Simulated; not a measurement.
# Cr4N: one candidate of a structure search, part 2 of 2

The task: take a trial cell of Cr4N to zero force and stress.

DFT PBE, scalar-relativistic, plane waves, PAW. The steps go on from the part before.

## 4. Relaxation on the finer mesh

The end of the coarse run is made exact in the group found at a tolerance of 0.06 Å and reduced to its primitive cell.

The input, input.yaml:

```yaml
crystal:
  lattice:
    - [0.0, 3.3927599154, 3.3927607182]
    - [2.445208471, 0.0, 3.3927607182]
    - [2.445208471, 3.3927599154, 0.0]
  atoms:
    - { symbol: Cr, position: [0.0, 0.5, 0.0], spin: -1.18 }
    - { symbol: Cr, position: [0.5, 0.0, 0.5], spin: -1.18 }
    - { symbol: Cr, position: [0.0, 0.0, 0.5], spin: 1.18 }
    - { symbol: Cr, position: [0.5, 0.5, 0.0], spin: 1.18 }
    - { symbol: "N", position: [0.0, 0.0, 0.0] }
basis:
  ecutwfc: 420
kpoints:
  mp_grid: { grid: [12, 12, 12] }
hamiltonian:
  xc: pbe
scf:
  occupations: { method: gaussian, width: 0.1 }
output:
  forces: true
  stress: true
  eigenvalues: true
  populations: true
magnetization:
  spin_polarized: true
relax:
  adjacent_minimum: "off"
  f_tol: 0.01
  max_steps: 80
  cell: { stress_tol: 0.05 }
```

The run is started by

```bash
$ dft run input.yaml --threads 1 --pin off --max-ram 2048MiB --backend cpu --events-out ev --progress --plain --runs-dir out
```

The log of the run, cut to the lines that bear on the results:

```text
Warning: RAYON_NUM_THREADS=1 ignored (pool sized by the plan → 1); use --threads N
[...]
Pseudopotentials: kind: paw
Pseudopotential: Cr, paw, valence charge 14, recommended cutoff 420 eV (normal), Cr.paw
Pseudopotential: N, paw, valence charge 5, recommended cutoff 420 eV (normal), N.paw
Functional definition: PBE
[...]
Crystal: 5 atoms, lattice volume = 56.293 Å³
Basis set: ecut = 420 eV, 1085 PW (Γ), exchange–correlation on 72×60×60 points (8 copies of the dense FFT grid, shifted against one another)
Bands: 40, of which v1, the nominal top of the filled ones, is band 31 counted from 1 (30 counted from 0)
Symmetry: 8 space group operations
Space group: Fmmm (ITA 69), of the structure as read, at distance tolerance 3.8e-5 Å
Magnetic group: BNS 139.534 (UNI 1194), of the structure as read, at distance tolerance 3.8e-5 Å
k-points: 280 of 1728
[...]
Starting moments: Σ|m| = 4.72 μB on 4 of 5 sites
[...]
  F+E_penalty+E_count = -13892.33178830 eV   max|allowed force component| = 3.553e-28 eV/Å   (the final SCF, on the basis selected at the relaxed cell)
  cell:  # Å, volume = 55.9272 Å³
    - [0.0, 3.3919860701769964, 3.3919869484761502]
    - [2.430440013906772, 0.0, 3.3919869484761502]
    - [2.430440013906772, 3.3919860701769964, 0.0]
  atoms:
    - { symbol: Cr, position: [5.551115123125783e-17, 0.5, -5.551115123125783e-17] }
    - { symbol: Cr, position: [0.5, 5.551115123125783e-17, 0.49999999999999994] }
    - { symbol: Cr, position: [-2.128719910222207e-36, -2.128719910222207e-36, 0.5] }
    - { symbol: Cr, position: [0.5000000000000001, 0.5000000000000001, -1.1102230246251565e-16] }
    - { symbol: N, position: [-3.5478665170370125e-37, -3.5478665170370125e-37, 3.5478665170370125e-37] }
--- Löwdin populations: 5 sites ---
  site symbol       q [e]    m [muB]
     0     Cr     13.7351    -1.1395
     1     Cr     13.7351    -1.1395
     2     Cr     13.7351     1.1395
     3     Cr     13.7351     1.1395
     4      N      5.7368     0.0000
  spilling = 0.005289 (of n_electrons = 61.000000)
```

Run time: 5.2 min. Hardware: 1 thread of Arm Neoverse V2, shared host; peak memory 1.1 GiB.

Relaxation path:

| step | E - E(step 1) (eV/cell) | largest force component (eV/Å) | pressure (GPa) | volume (Å³) |
| --- | --- | --- | --- | --- |
| 1 | 0.0000 | 0.0000 | -0.89 | 56.29 |
| 2 | -0.0010 | 0.0000 | -0.52 | 56.15 |
| 3 | -0.0020 | 0.0000 | 0.00 | 55.93 |
| 4 | -0.0015 | 0.0000 | -0.01 | 55.93 |

Step 1 is the start. Step 4 repeats the geometry before it on a plane-wave basis chosen anew for that cell, so its energy need not be comparable with the rows above.

Lengths and angles in the start's conventional setting:

|  | before | after | change |
| --- | --- | --- | --- |
| a (Å) | 4.798 | 4.797 | 0.0 % |
| b (Å) | 4.798 | 4.797 | 0.0 % |
| c (Å) | 4.890 | 4.861 | -0.6 % |
| volume (Å³/atom) | 11.26 | 11.19 | -0.6 % |
| shortest distance (Å) | 2.091 | 2.086 | -0.2 % |
| space group (0.01 Å) | I4/mmm | I4/mmm | same |

Site by site:

```tsv
atom	moment in the atom's sphere (μB)	Löwdin electrons
Cr1	-0.91	13.74
Cr2	-0.91	13.74
Cr3	0.91	13.74
Cr4	0.91	13.74
N5	0.00	5.74
```

The Löwdin counts miss 0.32 of the 61 electrons, which the atomic orbitals do not span, so they are no charges.

## 5. A further run, with the input changed

The input, input.yaml:

```yaml
crystal:
  lattice:
    - [0.0, 3.3919860702, 3.3919869485]
    - [2.4304400139, 0.0, 3.3919869485]
    - [2.4304400139, 3.3919860702, 0.0]
  atoms:
    - { symbol: Cr, position: [0.0, 0.5, 0.0], spin: -1.18 }
    - { symbol: Cr, position: [0.5, 0.0, 0.5], spin: -1.18 }
    - { symbol: Cr, position: [0.0, 0.0, 0.5], spin: 1.18 }
    - { symbol: Cr, position: [0.5, 0.5, 0.0], spin: 1.18 }
    - { symbol: "N", position: [0.0, 0.0, 0.0] }
basis:
  ecutwfc: "50 eV"
kpoints:
  mp_grid: { grid: [12, 12, 12] }
hamiltonian:
  xc: pbe
scf:
  occupations: { method: gaussian, width: 0.1 }
  max_iter: 60
output:
  forces: true
  eigenvalues: true
  stress: true
magnetization:
  spin_polarized: true
```

The run is started by

```bash
$ dft run input.yaml --threads 1 --pin off --max-ram 2048MiB --backend cpu --events-out ev --progress --plain --runs-dir out
```

The log of the run, cut to the lines that bear on the results:

```text
Warning: basis.ecutwfc = 50 eV is below the records' recommended 420 eV, and the density's cutoff is lower with it unless basis.ecutrho_ratio is high enough to keep the records' density cutoff: compare with a run at a higher cutoff
Warning: RAYON_NUM_THREADS=1 ignored (pool sized by the plan → 1); use --threads N
[...]
Pseudopotentials: kind: paw
Pseudopotential: Cr, paw, valence charge 14, recommended cutoff 420 eV (normal), Cr.paw
Pseudopotential: N, paw, valence charge 5, recommended cutoff 420 eV (normal), N.paw
Functional definition: PBE
[...]
Crystal: 5 atoms, lattice volume = 55.927 Å³
Basis set: ecut = 50 eV, 43 PW (Γ), exchange–correlation on 24×20×20 points (8 copies of the dense FFT grid, shifted against one another)
Bands: 38, of which v1, the nominal top of the filled ones, is band 31 counted from 1 (30 counted from 0)
Symmetry: 8 space group operations
Space group: Fmmm (ITA 69), of the structure as read, at distance tolerance 3.8e-5 Å
Magnetic group: BNS 139.534 (UNI 1194), of the structure as read, at distance tolerance 3.8e-5 Å
k-points: 280 of 1728
[...]
Starting moments: Σ|m| = 4.72 μB on 4 of 5 sites
[...]
WARN: the starting moments were not kept: the SCF closed with an absolute magnetisation of 9.5e-8 μB, where they sum to 4.72 μB in size (4 sites). That is at most 0.1 of that sum. Measured as dr2_m measures the in/out step, that magnetisation stands 7.3e-16 eV from none, at or under the [...]
SCF converged after 15 iterations
Magnetization: -0.0000 μB (30.5000 up, 30.5000 down)
Absolute magnetization: 0.0000 μB (∫|ρ↑−ρ↓|, with the PAW one-centre terms)
Spin contamination: 0.0000 ħ² per cell (⟨S²⟩ above its minimum at these occupations)
Per-site moments (μB) at R_I (Å): [(-4.291355824004234e-9, 0.8606487554963321), (-4.291355815855487e-9, 0.8606487554963321), (3.988992104951495e-9, 0.860648608245077), (3.988991839690941e-9, 0.860648608245077), (-5.072773266413885e-11, 0.860648608245077)]
Free energy (F): -11399.296801 eV
[...]
E sigma→0 (E₀):  -11399.290980 eV
Entropy (-TS):   -0.011642 eV (-2.328 meV/atom)
Fermi energy:    34.513430 eV
[...]
--- Forces (eV/Å), atoms counted from 1 ---
  atom   1  Cr     0.00000000     0.00000000     0.00000000
  atom   2  Cr     0.00000000     0.00000000    -0.00000000
  atom   3  Cr     0.00000000     0.00000000     0.00000000
  atom   4  Cr    -0.00000000     0.00000000     0.00000000
  atom   5  N      0.00000000     0.00000000     0.00000000
[...]
--- Stress (GPa, compression-positive) ---
    -6468.419656       0.000000       0.000000
        0.000000   -6404.813380       0.000000
        0.000000       0.000000   -6404.813908
  P = ⅓ Tr σ = -6426.0156 GPa (-64260.156 kbar)
--- Band table (eV; the first three rows and the last of 560) ---
[...]
```

Wall time 37 s (1 thread of Arm Neoverse V2, shared host); peak memory 0.48 GiB.

## 6. Can this result be trusted?

The run converged and reported no error, with warnings (cutoff below recommended, seeded moment not kept). It gives a pressure of -6426 GPa, far from the sound run.

The suspect setting: basis.ecutwfc is 50 eV. The basis cutoff is far too low: the plane waves can't represent the orbitals near the cores. The potentials' recommended cutoff is 420 eV.

The way back: set basis.ecutwfc to 420.

```tsv
run	ending	energy change	pressure (GPa)	gap (eV)	abs. moment (μB)	force (eV/Å)	cycles	time
step 4	converged	0	0.0	0.00	4.41	0.00	-	5.2 min
altered	converged	+498.61 eV/atom	-6426.0	0.00	0.00	0.00	15	37 s
```

Changing the cutoff moves the energy by +498.61 eV/atom, and the pressure goes from 0.0 to -6426.0 GPa and the absolute moment goes from 4.41 to 0.00 μB. The lower cutoff gives the higher energy: the smaller basis describes the state less well. The log warns that the cutoff is under what these potentials recommend, so the shift is basis error.

## 7. What came out

This closing draws on all 2 parts. Changes of volume or cell count from the first structure of part 1.

```
                                                              quantity                                                                      value
                                symmetry at the end (tolerance 0.05 Å)                                               space group I4/mmm (No. 139)
                                                     conventional cell  a = 4.797 Å, b = 4.797 Å, c = 4.861 Å, α = 90.00°, β = 90.00°, γ = 90.00°
                                                                volume                                                              11.19 Å³/atom
energy over the elements (uncorrected; H, N, O, F and Cl as molecules)                                                              +0.54 eV/atom
                                                       gap on the mesh                                                               none (metal)
                                                          total moment                                                               0.00 μB/cell
```

What this shows: The symmetry goes from space group Im-3m (No. 229) to space group I4/mmm (No. 139), and the volume per atom grows by 2.5 % from the first guess. With a positive formation energy it can't be a ground state. No finished test with a distortion of lower symmetry is shown, so the end may be a saddle point. Other magnetic orders were not searched.
